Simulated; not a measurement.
**F₂H₅NOSi₂: a spread of methods and bases**

How do the results and run time of F₂H₅NOSi₂ respond when the settings are drawn wide?

Method: the settings change from run to run; program: unnamed code, Gaussian basis.

## Step 1: The relaxed structure

An earlier PBE0-D4 in a triple-zeta def2 set relaxation fixed the geometry.

SMILES `O[SiH](F)N[SiH2]F`, 11 atoms, charge 0, spin multiplicity 1.

Atoms are counted from 1 here; the program's logs count them from 0.

Bond lengths: O1–Si2 1.630 Å, O1–H7 0.958 Å, Si2–F3 1.587 Å, Si2–N4 1.712 Å, Si2–H8 1.475 Å, N4–Si5 1.712 Å, N4–H9 1.012 Å, Si5–F6 1.601 Å, Si5–H10 1.479 Å, Si5–H11 1.477 Å. Angles: Si2–O1–H7 117.8°, O1–Si2–F3 103.3°, O1–Si2–N4 112.5°, O1–Si2–H8 114.0°, F3–Si2–N4 111.0°, F3–Si2–H8 108.4°, N4–Si2–H8 107.6°, Si2–N4–Si5 128.5°, Si2–N4–H9 115.8°, Si5–N4–H9 115.7°, N4–Si5–F6 111.4°, N4–Si5–H10 109.7°, N4–Si5–H11 108.9°, F6–Si5–H10 106.2°, F6–Si5–H11 106.9°, H10–Si5–H11 113.7°.

## Step 2: wPBEh/6-31G*

Options: multiplicity 3, density fitting with cc-pVTZ-jkfit.

in.yaml

```yaml
crystal:
  periodic: [false, false, false]
  atoms:
    - {symbol: O, position_ang: [-1.930600, -1.608196, -0.339284]}
    - {symbol: Si, position_ang: [-0.368764, -1.307434, 0.015496]}
    - {symbol: F, position_ang: [0.403618, -2.498519, -0.694741]}
    - {symbol: N, position_ang: [0.158351, 0.207842, -0.581138]}
    - {symbol: Si, position_ang: [0.982781, 1.453646, 0.254749]}
    - {symbol: F, position_ang: [-0.037144, 2.546005, 0.828737]}
    - {symbol: H, position_ang: [-2.578462, -0.941957, -0.106907]}
    - {symbol: H, position_ang: [-0.063671, -1.348485, 1.457750]}
    - {symbol: H, position_ang: [-0.060167, 0.399109, -1.551071]}
    - {symbol: H, position_ang: [1.875891, 2.172803, -0.678833]}
    - {symbol: H, position_ang: [1.683668, 0.868186, 1.415846]}
basis:
  gaussian: {orbitals: "6-31G*", fitting: {mean_field: cc-pVTZ-jkfit}}
magnetization: {spin_polarized: true, initial_magnetization: 2}
hamiltonian: {xc: {name: wPBEh}}
```

Run with:

```bash
$ dft run in.yaml --threads 2 --pin off --events-out ev --progress --plain --max-ram 20480MiB --backend cpu
```

The log of the run:

```text
Functional definition: wPBEh
  name "wPBEh"
  cite "Heyd, Scuseria & Ernzerhof, J. Chem. Phys. 118, 8207 (2003) doi:10.1063/1.1564060"
  cite "Krukau, Vydrov, Izmaylov & Scuseria, J. Chem. Phys. 125, 224106 (2006) doi:10.1063/1.2404663"
  cite "Heyd & Scuseria, J. Chem. Phys. 120, 7274 (2004) doi:10.1063/1.1668634"
  cite "Ernzerhof & Perdew, J. Chem. Phys. 109, 3313 (1998) doi:10.1063/1.476928"
  cite "Perdew, Burke & Ernzerhof, Phys. Rev. Lett. 77, 3865 (1996) doi:10.1103/PhysRevLett.77.3865"
  parent pbe
  parameter a = 0.25
  parameter omega = 0.11/bohr
  exchange = wpbe_x - a*pbe_x_sr(omega) + a*exact_x_sr(omega)
  correlation = pbe_c
708 factors; integrals over basis functions are off by at most 1.2e-1 eV
708 factors; integrals over basis functions are off by at most 1.8e-7 eV
mean field evaluation 1: about -24776.0725 eV, gradient 5.8e1 eV
mean field evaluation 2: about -24710.3208 eV, gradient 1.2e2 eV
mean field evaluation 4: about -24779.9311 eV, gradient 3.7e1 eV
mean field evaluation 8: about -24790.5422 eV, gradient 4.4e0 eV
mean field evaluation 16: about -24790.7798 eV, gradient 1.3e-2 eV
mean field evaluation 32: about -24790.7798 eV, gradient 1.3e-5 eV
mean field -24790.77977160 eV, -911.0443528124 hartree, gradient 1.3e-5 eV, S^2 2.004112; 6 other end points of the search recorded, 0 dependent functions left out
reference -24790.77981890 eV, -911.0443545505 hartree; 34, 32 occupied and 74, 76 virtual orbitals, 708 factors
Total energy: -24790.77981890 eV, -911.0443545505 hartree
```

Wall time 8.5 s (2 threads of AMD EPYC 7R13, shared host); peak memory 0.47 GiB.

⟨S²⟩ 2.004.

## Step 3: r2SCANh/def2-TZVPP

Options: density fitting with cc-pVTZ-jkfit, D4 dispersion, high accuracy.

in.yaml: that of step 2 with these lines changed.

```diff
@@ -15,4 +15,5 @@
 basis:
-  gaussian: {orbitals: "6-31G*", fitting: {mean_field: cc-pVTZ-jkfit}}
-magnetization: {spin_polarized: true, initial_magnetization: 2}
-hamiltonian: {xc: {name: wPBEh}}
+  gaussian: {orbitals: def2-TZVPP, fitting: {mean_field: cc-pVTZ-jkfit}}
+hamiltonian: {xc: {name: r2SCANh}, dispersion: d4}
+accuracy: high
+output: {forces: true}
```

Run with:

```bash
$ dft run in.yaml --threads 2 --pin off --events-out ev --progress --plain --max-ram 20480MiB --backend cuda --devices 0, --max-vram 18GiB
```

The log of the run, shortened:

```text
Functional definition: r2SCANh
  name "r2SCANh"
  cite "Bursch, Neugebauer, Ehlert & Grimme, J. Chem. Phys. 156, 134105 (2022) doi:10.1063/5.0086040"
  cite "Furness, Kaplan, Ning, Perdew & Sun, J. Phys. Chem. Lett. 11, 8208 (2020) doi:10.1021/acs.jpclett.0c02405"
  cite "Furness, Kaplan, Ning, Perdew & Sun, J. Phys. Chem. Lett. 11, 9248 (2020) doi:10.1021/acs.jpclett.0c03077"
  parent r2scan
[...]
708 factors; integrals over basis functions are off by at most 9.9e-1 eV
[...]
mean field -24813.03308596 eV, -911.8621470311 hartree, gradient 5.1e-8 eV, S^2 0.000000; 0 other end points of the search recorded, 0 dependent functions left out
[...]
reference -24813.03308693 eV, -911.8621470669 hartree; 33, 33 occupied and 245, 245 virtual orbitals, 708 factors
Total energy: -24813.09973233 eV, -911.8645962400 hartree
[...]
Atom 1 at    -0.368764    -1.307434     0.015496 Å, force     0.009894    -0.027518    -0.016633 eV/Å
Atom 2 at     0.403618    -2.498519    -0.694741 Å, force    -0.064483     0.082337     0.048889 eV/Å
Atom 3 at     0.158351     0.207842    -0.581138 Å, force     0.006795     0.000190     0.012434 eV/Å
Atom 4 at     0.982781     1.453646     0.254749 Å, force    -0.024666     0.040591     0.012600 eV/Å
Atom 5 at    -0.037144     2.546005     0.828737 Å, force     0.073345    -0.084304    -0.043788 eV/Å
Atom 6 at    -2.578462    -0.941957    -0.106907 Å, force     0.080792    -0.093635    -0.034767 eV/Å
Atom 7 at    -0.063671    -1.348485     1.457750 Å, force    -0.016372     0.004310    -0.081041 eV/Å
Atom 8 at    -0.060167     0.399109    -1.551071 Å, force     0.010282    -0.013609     0.063133 eV/Å
Atom 9 at     1.875891     2.172803    -0.678833 Å, force    -0.043423    -0.037623     0.055265 eV/Å
Atom 10 at     1.683668     0.868186     1.415846 Å, force    -0.032869     0.032715    -0.065805 eV/Å
Dipole moment:    -0.116492     0.270975    -0.082140 e Å
```

Run time: 5.5 s. Hardware: 1 × H100 (card shared with other runs) with 2 threads of AMD EPYC 7R13, shared host; peak host memory 0.91 GiB.

Largest force 0.128 eV/Å, dipole 1.47 D.

## Step 4: RPBE/cc-pVTZ-DK

Set apart from the defaults: charge +1, multiplicity 2, restricted open-shell orbitals, D3(BJ) dispersion, the search for lower states set to light.

in.yaml: that of step 3 with these lines changed.

```diff
@@ -15,5 +15,6 @@
 basis:
-  gaussian: {orbitals: def2-TZVPP, fitting: {mean_field: cc-pVTZ-jkfit}}
-hamiltonian: {xc: {name: r2SCANh}, dispersion: d4}
-accuracy: high
-output: {forces: true}
+  gaussian: {orbitals: cc-pVTZ-DK}
+total_charge: 1
+magnetization: {spin_polarized: false, initial_magnetization: 1}
+hamiltonian: {xc: {name: RPBE}, dispersion: d3bj}
+scf: {lower_state_search: light}
```

Run with:

```bash
$ dft run in.yaml --threads 2 --pin off --events-out ev --progress --plain --max-ram 20480MiB --backend cpu
```

The log of the run, shortened:

```text
Functional definition: RPBE
  name "RPBE"
  cite "Hammer, Hansen & Nørskov, Phys. Rev. B 59, 7413 (1999) doi:10.1103/PhysRevB.59.7413"
  cite "Perdew, Burke & Ernzerhof, Phys. Rev. Lett. 77, 3865 (1996) doi:10.1103/PhysRevLett.77.3865"
[...]
1475 factors; their error is unknown
[...]
mean field -24845.14376624 eV, -913.0421927662 hartree, gradient 2.1e-5 eV, S^2 0.750000; 10 other end points of the search recorded, 0 dependent functions left out
reference -24845.14380865 eV, -913.0421943246 hartree; 33, 32 occupied and 225, 226 virtual orbitals, 1475 factors
Total energy: -24846.54534586 eV, -913.0936998669 hartree
Relativity: scalar
```

It took 24 s on 2 threads of AMD EPYC 7R13, shared host; peak memory 0.57 GiB.

## Step 5: PBE0/pcseg-2

Options: density fitting with def2-universal-jkfit, a grid of angular degree 23, finite nuclei.

in.yaml: that of step 4 with these lines changed.

```diff
@@ -15,6 +15,3 @@
 basis:
-  gaussian: {orbitals: cc-pVTZ-DK}
-total_charge: 1
-magnetization: {spin_polarized: false, initial_magnetization: 1}
-hamiltonian: {xc: {name: RPBE}, dispersion: d3bj}
-scf: {lower_state_search: light}
+  gaussian: {orbitals: pcseg-2, fitting: {mean_field: def2-universal-jkfit}, final_grid: {core_spheres: 8, valence_spheres: 7, degree: 23}, nuclear_model: gaussian}
+hamiltonian: {xc: {name: PBE0}}
```

Same command.

The log of the run:

```text
Functional definition: PBE0
  name "PBE0"
  cite "Adamo & Barone, J. Chem. Phys. 110, 6158 (1999) doi:10.1063/1.478522"
  cite "Perdew, Burke & Ernzerhof, Phys. Rev. Lett. 77, 3865 (1996) doi:10.1103/PhysRevLett.77.3865"
  parent pbe
  parameter a = 0.25
  parameter kappa = 0.804
  parameter beta = 0.06672455060314922
  exchange = (1 - a)*pbe_x(kappa = kappa, mu = beta*pi^2/3) + a*exact_x
  correlation = pbe_c(beta = beta)
654 factors; integrals over basis functions are off by at most 1.2e0 eV
mean field evaluation 1: about -24791.8651 eV, gradient 8.5e1 eV
mean field evaluation 2: about -24777.6066 eV, gradient 1.2e2 eV
mean field evaluation 4: about -24803.2204 eV, gradient 4.7e0 eV
mean field evaluation 8: about -24803.2520 eV, gradient 4.6e-2 eV
mean field evaluation 16: about -24803.2520 eV, gradient 2.7e-5 eV
mean field -24803.25199711 eV, -911.5026986456 hartree, gradient 2.7e-5 eV, S^2 0.000000; 0 other end points of the search recorded, 0 dependent functions left out
reference -24803.25204147 eV, -911.5027002760 hartree; 33, 33 occupied and 225, 225 virtual orbitals, 654 factors
Total energy: -24803.25204147 eV, -911.5027002760 hartree
```

Wall time 2.8 s (2 threads of AMD EPYC 7R13, shared host); peak memory 0.43 GiB.

## Step 6: wB97M-V/def2-TZVP

Set apart from the defaults: charge -1, multiplicity 2, restricted open-shell orbitals, atoms shaken by 0.03 Å.

in.yaml

```yaml
crystal:
  periodic: [false, false, false]
  atoms:
    - {symbol: O, position_ang: [-1.937463, -1.590612, -0.320796]}
    - {symbol: Si, position_ang: [-0.370974, -1.327765, 0.027142]}
    - {symbol: F, position_ang: [0.336248, -2.487935, -0.732342]}
    - {symbol: N, position_ang: [0.146735, 0.186683, -0.555612]}
    - {symbol: Si, position_ang: [0.998518, 1.434185, 0.234215]}
    - {symbol: F, position_ang: [-0.050880, 2.567258, 0.857346]}
    - {symbol: H, position_ang: [-2.580279, -0.931189, -0.050803]}
    - {symbol: H, position_ang: [-0.067085, -1.338614, 1.448182]}
    - {symbol: H, position_ang: [-0.052029, 0.401433, -1.621384]}
    - {symbol: H, position_ang: [1.888962, 2.158618, -0.671695]}
    - {symbol: H, position_ang: [1.701601, 0.897993, 1.424862]}
basis:
  gaussian: {orbitals: def2-TZVP}
total_charge: -1
magnetization: {spin_polarized: false, initial_magnetization: 1}
hamiltonian: {xc: {name: wB97M-V}}
```

Launched as before.

The log of the run, shortened:

```text
Functional definition: wB97M-V
  name "wB97M-V"
  cite "Mardirossian & Head-Gordon, J. Chem. Phys. 144, 214110 (2016) doi:10.1063/1.4952647"
  cite "Becke, J. Chem. Phys. 107, 8554 (1997) doi:10.1063/1.475007"
  cite "Vydrov & Van Voorhis, J. Chem. Phys. 133, 244103 (2010) doi:10.1063/1.3521275"
  # Of w^i u^j: cxij and so on, Table III.
[...]
  gx(w, u) = 1 - cx + cx01*u + cx10*w
  gss(w, u) = css00 + css04*u^4 + css10*w + css20*w^2 + css43*w^4*u^3
  gos(w, u) = cos00 + cos10*w + (cos20 + cos21*u)*w^2 + (cos60 + cos61*u)*w^6
[...]
      + integral(e_c_pw_mod_opposite_spin*gos(b97_w_opposite, b97_u_opposite)) + vv10(b, c)
1342 factors; their error is unknown
320 factors; integrals over basis functions are off by at most 9.3e-6 eV
[...]
mean field -24813.27261383 eV, -911.8709495181 hartree, gradient 2.5e-5 eV, S^2 0.750000; 6 other end points of the search recorded, 0 dependent functions left out
reference -24813.27266899 eV, -911.8709515452 hartree; 34, 33 occupied and 194, 195 virtual orbitals, 1342 factors
Total energy: -24813.27266899 eV, -911.8709515452 hartree
```

Run time: 71 s. Hardware: 2 threads of AMD EPYC 7R13, shared host; peak memory 1.5 GiB.

(Continued in part 2 of 2.)
